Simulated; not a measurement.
Geometry optimisation, DFT LDA, scalar-relativistic, plane waves, PAW.

input.yaml

```yaml
crystal:
  lattice:
    - [0.0, 4.17, 4.17]
    - [4.17, 0.0, 4.17]
    - [4.17, 4.17, 0.0]
  atoms:
    - { symbol: Ni, position: [0.0, 0.0, 0.0], spin: 0.8 }
    - { symbol: O, position: [0.25, 0.25, 0.25] }
    - { symbol: Ni, position: [0.0, 0.0, 0.5], spin: 0.8 }
    - { symbol: O, position: [0.25, 0.25, 0.75] }
    - { symbol: Ni, position: [0.0, 0.5, 0.0], spin: 0.8 }
    - { symbol: O, position: [0.25, 0.75, 0.25] }
    - { symbol: Ni, position: [0.0, 0.5, 0.5], spin: 0.8 }
    - { symbol: O, position: [0.25, 0.75, 0.75] }
    - { symbol: Ni, position: [0.5, 0.0, 0.0], spin: 0.8 }
    - { symbol: O, position: [0.75, 0.25, 0.25] }
    - { symbol: Ni, position: [0.5, 0.0, 0.5], spin: 0.8 }
    - { symbol: O, position: [0.75, 0.25, 0.75] }
    - { symbol: Ni, position: [0.5, 0.5, 0.0], spin: 0.8 }
    - { symbol: O, position: [0.75, 0.75, 0.25] }
    - { symbol: Ni, position: [0.5, 0.5, 0.5], spin: 0.8 }
    - { symbol: O, position: [0.75, 0.75, 0.75] }
    - { symbol: F, position: [0.37490693, 0.87899479, -0.13165965], spin: 1.0 }
magnetization:
  spin_polarized: true
basis:
  ecutwfc: 420.0
kpoints:
  mp_grid: { grid: [3, 3, 3] }
hamiltonian:
  xc: lda
  pseudopotentials: { kind: paw, paw: { folder: soft_1 } }
scf:
  occupations: { method: gaussian, width: 0.02 }
  lower_state_search: "off"
relax:
  f_tol: 0.03
  max_steps: 60
  adjacent_minimum: "off"
output:
  write_density: true
  write_potential: true
  elf: true
  volumetric_format: npy
```

Launched with:

```bash
$ dft run input.yaml --threads 4 --pin off --max-ram 10240MiB --backend cpu --events-out ev --progress --plain --runs-dir out
```

Q: Where does it end, and by what steps?

A: The calculation hadn't finished when its time ran out. No Hubbard correction was used and the magnetic state wasn't searched. Limits of this set-up: coarse k mesh, PAW files made for another functional, a small cell, in which the defect meets its images. After 17 steps the energy has fallen by 8.500 eV; Ni11 moved furthest, 1.56 Å. Parted: Ni1–O10 (2.08 → 3.09 Å), Ni1–O12 (2.08 → 2.57 Å), Ni1–O14 (2.08 → 3.07 Å), O2–Ni11 (2.08 → 2.80 Å), O4–Ni11 (2.08 → 3.05 Å), O8–Ni11 (2.08 → 3.07 Å).

```csv
step,energy less start (eV),largest force component (eV/Å),accepted
0,0.0000,4.270,yes
1,-2.8126,2.441,yes
2,-4.6726,0.761,yes
3,-4.8549,0.406,yes
4,-4.7828,0.779,no
5,-4.9609,0.135,yes
6,-5.0066,0.212,yes
7,-5.1108,0.366,yes
8,-5.2248,0.620,yes
9,-5.4947,0.676,yes
10,-5.9059,0.944,yes
11,-6.5528,0.508,yes
12,-7.0474,0.804,yes
13,-7.4621,0.972,yes
14,-7.7711,0.582,yes
15,-7.9276,1.169,yes
16,-8.2433,0.779,yes
17,-8.4995,0.493,yes
```

```xyz
17
Lattice="0.0000 4.1700 4.1700 4.1700 0.0000 4.1700 4.1700 4.1700 0.0000" Properties=species:S:1:pos:R:3
Ni -0.625 -0.012 0.625
O 2.026 1.865 2.150
Ni 2.249 2.142 -0.202
O 4.639 3.908 2.004
Ni 2.272 0.073 1.898
O 4.221 2.322 4.151
Ni 4.384 2.136 1.923
O 6.322 3.914 3.699
Ni 0.180 2.152 1.906
O 2.398 4.548 4.261
Ni 0.995 4.251 3.193
O 4.455 6.118 3.842
Ni 2.262 2.147 3.987
O 4.082 4.539 5.970
Ni 4.357 4.225 3.983
O 6.671 6.616 5.828
F 2.269 0.110 6.050
```

The run took 17 min on 4 threads of Arm Neoverse V2 (shared host), peak memory 2 GiB.
